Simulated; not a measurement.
# AgB2: densities and their differences

Aim: see in AgB2 how the density differs from that of free atoms, which states sit where, how the density follows a moved atom, how the functional moves the density, how compression changes the bonding charge and where an added electron goes. The geometry is as listed and is not relaxed.

Program: an electronic-structure code. Level of theory: DFT PBE, scalar-relativistic, plane waves, PAW. These are calculated values, not measurements.

**1. The structure to begin with**

It takes space group P6/mmm (No. 191, hexagonal). Conventional cell: a = 3.000 Å, b = 3.000 Å, c = 3.240 Å, α = 90.00°, β = 90.00°, γ = 120.00°. Around Ag (site symmetry 6/mmm) lie 12 B at 2.37 Å. B (site symmetry -6m2) has 3 B at 1.73 Å and 6 Ag at 2.37 Å as nearest neighbours.

Coordinates:

```cif
data_structure
_symmetry_space_group_name_H-M 'P6/mmm'
_symmetry_Int_Tables_number 191
_cell_length_a 3.0000
_cell_length_b 3.0000
_cell_length_c 3.2400
_cell_angle_alpha 90.000
_cell_angle_beta 90.000
_cell_angle_gamma 120.000
_cell_volume 25.25
loop_
_atom_site_label
_atom_site_type_symbol
_atom_site_symmetry_multiplicity
_atom_site_Wyckoff_symbol
_atom_site_fract_x
_atom_site_fract_y
_atom_site_fract_z
_atom_site_occupancy
Ag1 Ag 1 a 0.00000 0.00000 0.00000 1
B1 B 2 d 0.33333 0.66667 0.50000 1
```

The structure comes from the Crystallography Open Database.

**2. The base run**

input.yaml reads:

```yaml
crystal:
  lattice:
    - [3.0, 0.0, 0.0]
    - [-1.5, 2.5980762114, 0.0]
    - [0.0, 0.0, 3.24]
  atoms:
    - { symbol: Ag, position: [0.0, 0.0, 0.0] }
    - { symbol: B, position: [0.3333333333, 0.6666666667, 0.5] }
    - { symbol: B, position: [0.6666666667, 0.3333333333, 0.5] }
basis:
  ecutwfc: 500
  fft_grid_basis: typed
kpoints:
  mp_grid: { grid: [15, 15, 10] }
hamiltonian:
  xc: pbe
scf:
  occupations: { method: gaussian, width: 0.05 }
output:
  forces: true
  stress: true
  eigenvalues: true
  bader: true
  write_density: true
  volumetric_format: npy
  elf: true
```

Command:

```sh
$ dft run input.yaml --threads 1 --pin off --max-ram 2560MiB --backend cpu --events-out ev --progress --plain --runs-dir out
```

Standard output, shortened:

```text
Warning: RAYON_NUM_THREADS=1 ignored (pool sized by the plan → 1); use --threads N
[...]
Pseudopotentials: kind: paw
Pseudopotential: Ag, paw, valence charge 19, recommended cutoff 420 eV (normal), Ag.paw
Pseudopotential: B, paw, valence charge 3, recommended cutoff 420 eV (normal), B.paw
Functional definition: PBE
[...]
Crystal: 3 atoms, lattice volume = 25.253 Å³
Basis set: ecut = 500 eV, 647 PW (Γ), exchange–correlation on 48×48×48 points (8 copies of the dense FFT grid, shifted against one another)
Bands: 17, of which v1, the nominal top of the filled ones, is band 13 counted from 1 (12 counted from 0)
Symmetry: 24 space group operations
Space group: P6/mmm (ITA 191), of the structure as read, at distance tolerance 2.9e-5 Å
k-points: 162 of 2250
[...]
SCF iter   1: F=—  HF=-7899.505891 eV  |F-HF|=—  |Δ(HF+E_count)|=         —  Δρ=2.57e-3  dr2=7.67e-4  ethr=1.77e-3  ⟨swp⟩=4.4  Hψ=11714  notcnv=0
[...]
SCF iter   6: F=-7899.506214 eV  HF=-7899.506214 eV  |F-HF|=5.37e-11  |Δ(HF+E_count)|=  6.85e-10  Δρ=7.44e-7  dr2=9.55e-11  ethr=7.52e-12  ⟨swp⟩=2.1  Hψ=8667  notcnv=0
[...]
SCF converged after 6 iterations
Free energy (F): -7899.506214 eV
[...]
E sigma→0 (E₀):  -7899.505323 eV
Entropy (-TS):   -0.001781 eV (-0.594 meV/atom)
Fermi energy:    18.566355 eV
[...]
--- Forces (eV/Å), atoms counted from 1 ---
  atom   1  Ag     0.00000000     0.00000000     0.00000000
  atom   2  B      0.00000000    -0.00000000     0.00000000
  atom   3  B     -0.00000000     0.00000000     0.00000000
[...]
--- Stress (GPa, compression-positive) ---
       42.686684      -0.000000       0.000000
       -0.000000      42.686684       0.000000
        0.000000       0.000000      76.463842
  P = ⅓ Tr σ = 53.9457 GPa (539.457 kbar)
--- Band table (eV; the first three rows and the last of 162) ---
  k-point 0: bands = ["-74.5254", "-38.0168", "-38.0168", "-37.9734", "4.1642", "11.4141", "11.9403", "11.9403", "13.5004", "13.5004", "15.3246", "19.6269", "19.6269", "24.1669", "24.1669", "24.2643", "25.7355"]
[...]
--- Bader charges: 3 sites ---
  site symbol  charge [e]  shift [e]
     0     Ag      0.3966     0.0023
     1      B     -0.1983     0.0012
     2      B     -0.1983     0.0012
  estimated error of the sums over rays = 4.6e-4 e
```

It took 26 s on 1 thread of Arm Neoverse V1, shared host; peak memory 0.35 GiB.

**3. Density, ELF and deformation density**

Density in a lattice plane of the grid's cell (edges 3.00 and 3.00 Å, at 0.500 of the third edge), which holds B.

Values in e/Å³, 12 rows by 12 columns:
```
0.18 0.22 0.32 0.49 0.73 0.91 0.93 0.73 0.49 0.31 0.22 0.18
0.24 0.32 0.47 0.67 0.82 0.88 0.85 0.68 0.46 0.31 0.24 0.22
0.37 0.49 0.67 0.76 0.60 0.60 0.76 0.67 0.49 0.37 0.31 0.31
0.58 0.73 0.82 0.60 0.35 0.60 0.85 0.74 0.59 0.49 0.46 0.49
0.81 0.91 0.88 0.60 0.60 0.86 0.93 0.82 0.74 0.67 0.68 0.73
0.93 0.93 0.85 0.76 0.85 0.93 0.93 0.93 0.85 0.76 0.85 0.93
0.81 0.73 0.68 0.67 0.74 0.82 0.93 0.86 0.60 0.60 0.88 0.91
0.58 0.49 0.46 0.49 0.59 0.74 0.85 0.60 0.35 0.60 0.82 0.73
0.37 0.31 0.31 0.37 0.49 0.67 0.76 0.60 0.60 0.76 0.67 0.49
0.24 0.22 0.24 0.31 0.46 0.68 0.85 0.88 0.82 0.67 0.47 0.32
0.18 0.18 0.22 0.31 0.49 0.73 0.93 0.91 0.73 0.49 0.32 0.22
0.16 0.18 0.24 0.37 0.58 0.81 0.93 0.81 0.58 0.37 0.24 0.18
```
Columns run along the first of these edges and rows up along the second, over one cell in 12 and 12 even steps from the bottom left corner. Atoms in the plane (fractional): B at (0.33, 0.67), B at (0.67, 0.33).

ELF in the same plane.

Values, 12 rows by 12 columns:
```
0.10 0.17 0.34 0.59 0.77 0.86 0.86 0.78 0.60 0.34 0.16 0.10
0.20 0.34 0.50 0.57 0.53 0.52 0.56 0.59 0.51 0.34 0.21 0.16
0.46 0.59 0.57 0.29 0.08 0.08 0.29 0.57 0.59 0.46 0.34 0.34
0.74 0.77 0.53 0.08 0.01 0.13 0.56 0.77 0.74 0.59 0.51 0.60
0.88 0.86 0.52 0.08 0.13 0.53 0.86 0.88 0.77 0.57 0.59 0.78
0.91 0.86 0.56 0.29 0.56 0.86 0.91 0.86 0.56 0.29 0.56 0.86
0.88 0.78 0.59 0.57 0.77 0.88 0.86 0.53 0.13 0.08 0.52 0.86
0.74 0.60 0.51 0.59 0.74 0.77 0.56 0.13 0.01 0.08 0.53 0.77
0.46 0.34 0.34 0.46 0.59 0.57 0.29 0.08 0.08 0.29 0.57 0.59
0.20 0.16 0.21 0.34 0.51 0.59 0.56 0.52 0.53 0.57 0.50 0.34
0.10 0.10 0.16 0.34 0.60 0.78 0.86 0.86 0.77 0.59 0.34 0.17
0.07 0.10 0.20 0.46 0.74 0.88 0.91 0.88 0.74 0.46 0.20 0.10
```
Columns run along the first of these edges and rows up along the second, over one cell in 12 and 12 even steps from the bottom left corner. Atoms in the plane (fractional): B at (0.33, 0.67), B at (0.67, 0.33).

Both are smooth fields of the valence electrons: close to the nuclei they are not physical.

The highest ELF values outside the cores: 0.91 on the B–B line, 0.9 Å from B.

The reference for the deformation density is the superposition of neutral spherical atoms (taken from a run stopped after its first cycle, not shown).

Deformation density: the crystal less neutral atoms. These are valence pseudo-densities (PAW): inside the atomic spheres they are not the true ones.

Deformation density in a lattice plane of the grid's cell (edges 3.00 and 3.00 Å, at 0.500 of the third edge), which holds B.

Ten even steps from '0' (-81.74 × 10⁻³ e/Å³) to '9' (293.95 × 10⁻³ e/Å³):
```
001112345789987543211000
011122356899875432111100
111223456788764322111111
122233455666654322211111
233344543234544333221112
345555310024655443322223
566775200146776654333344
788875212468887765434456
999975345789998765445678
999875557899999875557899
987654456789998754357999
765443456778886421257888
544333345667764100257766
332222334455642001355554
221112233344543234544333
111111222345666655433222
111111122346788765432211
000111123457899865322111
000011234578998754321110
000111235689998653211100
```
Columns run along the first of these edges and rows up along the second, over one cell in 24 and 20 even steps from the bottom left corner. Atoms in the plane (fractional): B at (0.33, 0.67), B at (0.67, 0.33).

B–B (1.73 Å): Δρ is +0.29 e/Å³ at the midpoint, with a peak of 0.29 e/Å³ 0.7 Å from B: a build-up of bond charge, the mark of a shared pair.
Ag–B (2.37 Å): Δρ is −0.01 e/Å³ at the midpoint, so little bond charge builds up halfway.
Outside the cores the largest gain is 0.29 e/Å³, 0.9 Å from a B nucleus, and the largest loss 0.09 e/Å³, at the edge of the Ag core regions.
In all about 0.21 e an atom is rearranged against the free atoms.
Bader charges: Ag +0.40 and B −0.20 e.

Metal or insulator at this level?

It is metallic at this level of theory.

**4. Densities by energy window**

The windows are set from the levels of the base run, in eV from its Fermi level.

input.yaml, as its differences from that of step 2:

```diff
@@ -18,9 +18,26 @@
   occupations: { method: gaussian, width: 0.05 }
+  n_extra_bands: 6
 output:
   forces: true
-  stress: true
+  stress: false
   eigenvalues: true
-  bader: true
-  write_density: true
+  bader: false
+  write_density: false
   volumetric_format: npy
-  elf: true
+  band_densities:
+    - { e_range: [-0.25, 0.25] }
+    - { e_range: [-1.2, 0.0] }
+    - { e_range: [0.0, 1.2] }
+    - { e_range: [-14.42, -9.6] }
+    - { e_range: [-9.6, -4.8] }
+  dos:
+    e_range: [-30, 8]
+    de: 0.02
+    method: { smearing: { sigma: 0.03, scheme: gaussian } }
+    projected: { site_lists: { Ag: [Ag], B: [B] } }
+checkpoint:
+  read: start.run
+  write: ck
+  compress: false
+  write_wavefunctions: false
+  write_every: 100000
```

Command:

```sh
$ dft run input.yaml --threads 1 --pin off --max-ram 2560MiB --backend cpu --events-out ev --progress --plain --runs-dir out
```

Standard output, shortened:

```text
Warning: RAYON_NUM_THREADS=1 ignored (pool sized by the plan → 1); use --threads N
scf.n_extra_bands = 6 over 13 filled bands (N_el = 25.0): the run solves 19 bands
[...]
[... 4 set-up lines as earlier in the session ...]
[...]
Crystal: 3 atoms, lattice volume = 25.253 Å³
Basis set: ecut = 500 eV, 647 PW (Γ), exchange–correlation on 48×48×48 points (8 copies of the dense FFT grid, shifted against one another)
Bands: 19, of which v1, the nominal top of the filled ones, is band 13 counted from 1 (12 counted from 0)
[... 2 set-up lines as earlier in the session ...]
k-points: 162 of 2250
[...]
--- Forces (eV/Å), atoms counted from 1 ---
  atom   1  Ag     0.00000000     0.00000000     0.00000000
  atom   2  B      0.00000000    -0.00000000     0.00000000
  atom   3  B      0.00000000     0.00000000     0.00000000
[...]
--- Band table (eV; the first three rows and the last of 162) ---
  k-point 0: bands = ["-74.5254", "-38.0168", "-38.0168", "-37.9734", "4.1642", "11.4141", "11.9403", "11.9403", "13.5004", "13.5004", "15.3246", "19.6269", "19.6269", "24.1669", "24.1669", "24.2643", "25.7355", "28.4786", "35.3331"]
[...]
--- Band densities, each state counted as filled ---
  window                                       electrons  max residual (eV)  cut levels
  e_range: [-0.25, 0.25]                        0.620444             5.1e-5           0
  e_range: [-1.2, 0]                            1.587556             2.3e-6           0
  e_range: [0, 1.2]                             0.686222             5.1e-5           0
  e_range: [-14.42, -9.6]                       2.070222             2.3e-6           0
  e_range: [-9.6, -4.8]                         8.952000             2.4e-6           0
```

Wall time 4.2 s (1 thread of Arm Neoverse V1, shared host); peak memory 0.35 GiB.

| window (eV from the Fermi level) | what it holds | electrons a cell | main Löwdin character |
| --- | --- | --- | --- |
| −14.4 to −9.6 eV | the lower third of the occupied valence band | 2.07 | B 2s (40 %), B 2p (30 %) and Ag 4d (15 %) |
| −9.6 to −4.8 eV | the middle third of the occupied valence band | 8.95 | Ag 4d (70 %) and B 2p (25 %) |
| −1.2 to 0.0 eV | the filled states just under the Fermi level | 1.59 | B 2p (60 %), Ag 4d (30 %) and B 2s (10 %) |
| −0.25 to +0.25 eV | the states at the Fermi level | 0.62 | B 2p (70 %) and Ag 4d (20 %) |
| 0.0 to +1.2 eV | the empty states just over the Fermi level | 0.69 | B 2p (70 %) and Ag 4d (20 %) |

Density of the states at the Fermi level, scaled to one electron a cell, in a lattice plane of the grid's cell (edges 3.00 and 3.00 Å, at 0.500 of the third edge), which holds B.

Ten even steps from ' ' (0.80 × 10⁻³ per Å³) to '@' (181.69 × 10⁻³ per Å³):
```
          ..::--++##%%@@@@%%**==--::..          
        ..::--==**%%@@@@@@##++==::....          
      ..::--==**##%%@@@@%%**++--::....          
  ....::--==++**##%%%%####**==--::....          
..::::--++******++++++******++--::::............
----==++******==----++**##**++==--::::::....::::
==++**%%%%##++----==**##%%##**++==------::----==
**##%%@@@@##++====**%%@@@@%%##**++++========++**
%%@@@@@@@@##****##%%@@@@@@%%%%####**++****####%%
@@@@@@@@%%##**##%%@@@@@@@@@@@@@@%%##**##%%@@@@@@
%%%%####****++**####%%%%@@@@@@%%##****##@@@@@@@@
****++========++++**##%%@@@@%%**====++##@@@@%%##
====----::------==++**##%%##**==----++##%%%%**++
--::::....::::::--==++**##**++----==******++==--
..............::::--++******++++++******++--::::
            ....::--==**####%%%%##**++==--::....
            ....::--++**%%@@@@%%##**==--::..    
            ....::==++##@@@@@@%%**==--::..      
            ..::--==**%%@@@@%%##++--::..        
          ....::==++##%%@@%%##++==::....        
```
Columns run along the first of these edges and rows up along the second, over one cell in 24 and 20 even steps from the bottom left corner. Atoms in the plane (fractional): B at (0.33, 0.67), B at (0.67, 0.33).

Projected on a minimal set of atomic orbitals (Löwdin), they are B 2p (70 %) and Ag 4d (20 %). In space (atomic cells sized by Bader volumes) the density divides as B about 65 % and Ag about 35 %. 

**5. Moving B2 by 0.10 Å**

The shift is (0.071, -0.003, 0.070) Å; all periodic copies of the atom move with it.

input.yaml, as its differences from that of step 2:

```diff
@@ -7,3 +7,3 @@
     - { symbol: Ag, position: [0.0, 0.0, 0.0] }
-    - { symbol: B, position: [0.3333333333, 0.6666666667, 0.5] }
+    - { symbol: B, position: [0.3565161104, 0.6654453986, 0.5215934597] }
     - { symbol: B, position: [0.6666666667, 0.3333333333, 0.5] }
@@ -25,2 +25 @@
   volumetric_format: npy
-  elf: true
```

Command:

```sh
$ dft run input.yaml --threads 1 --pin off --max-ram 2560MiB --backend cpu --events-out ev --progress --plain --runs-dir out
```

Standard output, shortened:

```text
Warning: RAYON_NUM_THREADS=1 ignored (pool sized by the plan → 1); use --threads N
[...]
[... 4 set-up lines as earlier in the session ...]
[...]
Crystal: 3 atoms, lattice volume = 25.253 Å³
Basis set: ecut = 500 eV, 647 PW (Γ), exchange–correlation on 48×48×48 points (8 copies of the dense FFT grid, shifted against one another)
Bands: 17, of which v1, the nominal top of the filled ones, is band 13 counted from 1 (12 counted from 0)
Symmetry: 1 space group operations
Space group: P1 (ITA 1), of the structure as read, at distance tolerance 2.9e-5 Å
k-points: 1126 of 2250 (time reversal used)
[...]
Free energy (F): -7899.469709 eV
[...]
E sigma→0 (E₀):  -7899.469088 eV
Entropy (-TS):   -0.001243 eV (-0.414 meV/atom)
Fermi energy:    18.637068 eV
[...]
--- Forces (eV/Å), atoms counted from 1 ---
  atom   1  Ag     0.10440838     0.02308291     0.64100058
  atom   2  B     -0.34810601     0.22221143    -0.90149943
  atom   3  B      0.24369874    -0.24529465     0.26069515
[...]
--- Stress (GPa, compression-positive) ---
       44.643594      -2.911547       0.395704
       -2.911547      42.084815       0.153086
        0.395704       0.153086      78.503087
  P = ⅓ Tr σ = 55.0772 GPa (550.772 kbar)
--- Band table (eV; the first three rows and the last of 1126) ---
  k-point 0: bands = ["-74.5078", "-38.0118", "-37.9884", "-37.9582", "4.1573", "11.4079", "11.8943", "11.9917", "13.4718", "13.5359", "15.3414", "19.2015", "20.0810", "23.5575", "24.1631", "24.7322", "25.7672"]
[...]
--- Bader charges: 3 sites ---
  site symbol  charge [e]  shift [e]
     0     Ag      0.3885     0.0027
     1      B     -0.1958     0.0015
     2      B     -0.1927     0.0012
  estimated error of the sums over rays = 8.0e-4 e
```

It took 91 s on 1 thread of Arm Neoverse V1, shared host; peak memory 0.85 GiB.

Change of the density less the rigid motion of the neutral atom's own density.

About 0.10 e is rearranged in the cell. The largest gain outside the cores, 0.08 e/Å³, lies at the edge of the B core regions, and the largest loss, 0.08 e/Å³, at the edge of the B core regions.

The force on it changes by 0.89 eV/Å along the move, against it: a stiffness of about 8.9 eV/Å² for this sublattice shift.

**6. The same cell with r2SCAN**

input.yaml, as its differences from that of step 2:

```diff
@@ -15,3 +15,3 @@
 hamiltonian:
-  xc: pbe
+  xc: r2scan
 scf:
@@ -25,2 +25 @@
   volumetric_format: npy
-  elf: true
```

Command:

```sh
$ dft run input.yaml --threads 1 --pin off --max-ram 2560MiB --backend cpu --events-out ev --progress --plain --runs-dir out
```

Standard output, shortened:

```text
Warning: RAYON_NUM_THREADS=1 ignored (pool sized by the plan → 1); use --threads N
[...]
[... 1 set-up line as earlier in the session ...]
Pseudopotential: Ag, paw, valence charge 19, recommended cutoff 500 eV (meta_gga), Ag.paw
Pseudopotential: B, paw, valence charge 3, recommended cutoff 500 eV (meta_gga), B.paw
Functional definition: r2SCAN
[...]
Crystal: 3 atoms, lattice volume = 25.253 Å³
Basis set: ecut = 500 eV, 647 PW (Γ), exchange–correlation on 96×96×96 points (64 copies of the dense FFT grid, shifted against one another)
Bands: 17, of which v1, the nominal top of the filled ones, is band 13 counted from 1 (12 counted from 0)
[... 2 set-up lines as earlier in the session ...]
k-points: 162 of 2250
[...]
Free energy (F): -7914.156481 eV
[...]
E sigma→0 (E₀):  -7914.155593 eV
Entropy (-TS):   -0.001777 eV (-0.592 meV/atom)
Fermi energy:    18.481109 eV
[...]
--- Forces (eV/Å), atoms counted from 1 ---
  atom   1  Ag    -0.00000000    -0.00000000     0.00000000
  atom   2  B      0.00000000    -0.00000000     0.00000000
  atom   3  B      0.00000000     0.00000000     0.00000000
[...]
--- Stress (GPa, compression-positive) ---
       41.024327      -0.000000       0.000000
       -0.000000      41.024327       0.000000
        0.000000       0.000000      77.390296
  P = ⅓ Tr σ = 53.1463 GPa (531.463 kbar)
--- Band table (eV; the first three rows and the last of 162) ---
  k-point 0: bands = ["-77.2244", "-39.8521", "-39.8521", "-39.8138", "3.3613", "11.1236", "11.5680", "11.5680", "13.1914", "13.1914", "15.1719", "19.5987", "19.5987", "24.4016", "24.4016", "24.5908", "26.0867"]
[...]
--- Bader charges: 3 sites ---
  site symbol  charge [e]  shift [e]
     0     Ag      0.4330     0.0027
     1      B     -0.2165     0.0014
     2      B     -0.2165     0.0014
  estimated error of the sums over rays = 4.8e-4 e
```

It took 29 s on 1 thread of Arm Neoverse V1, shared host; peak memory 0.4 GiB.

Density with r2SCAN less that of the base run, valid outside the PAW spheres.

The difference in a lattice plane of the grid's cell (edges 3.00 and 3.00 Å, at 0.500 of the third edge), which holds B.

Values in 10⁻³ e/Å³, 12 rows by 12 columns:
```
-10.18  -7.19  -1.41   4.71   8.32   9.46   9.90   9.19   5.11  -1.18  -7.15 -10.09
 -5.57  -1.41   2.18   0.87  -4.74  -6.87  -4.40   1.87   2.78  -1.18  -5.44  -7.15
  1.83   4.71   0.87 -13.53 -18.46 -18.46 -13.53   0.87   4.71   1.83  -1.18  -1.18
  8.97   8.32  -4.74 -18.46 -16.37 -16.53  -4.40   8.44   8.68   4.71   2.78   5.11
 14.38   9.46  -6.87 -18.46 -16.53  -6.10   9.90  13.64   8.44   0.87   1.87   9.19
 16.34   9.90  -4.40 -13.53  -4.40   9.90  16.34   9.90  -4.40 -13.53  -4.40   9.90
 14.38   9.19   1.87   0.87   8.44  13.64   9.90  -6.10 -16.53 -18.46  -6.87   9.46
  8.97   5.11   2.78   4.71   8.68   8.44  -4.40 -16.53 -16.37 -18.46  -4.74   8.32
  1.83  -1.18  -1.18   1.83   4.71   0.87 -13.53 -18.46 -18.46 -13.53   0.87   4.71
 -5.57  -7.15  -5.44  -1.18   2.78   1.87  -4.40  -6.87  -4.74   0.87   2.18  -1.41
-10.18 -10.09  -7.15  -1.18   5.11   9.19   9.90   9.46   8.32   4.71  -1.41  -7.19
-11.22 -10.18  -5.57   1.83   8.97  14.38  16.34  14.38   8.97   1.83  -5.57 -10.18
```
Columns run along the first of these edges and rows up along the second, over one cell in 12 and 12 even steps from the bottom left corner. Atoms in the plane (fractional): B at (0.33, 0.67), B at (0.67, 0.33).

How does the change of level move the electrons?

- r2SCAN has more density 0.9 Å from a B nucleus (up to 0.02 e/Å³) and less 1.6 Å from a Ag nucleus (by 0.01 e/Å³).
- Bader charges are Ag +0.40 and B −0.20 e with PBE and Ag +0.43 and B −0.22 e with r2SCAN.

[end of part 1 of 2]
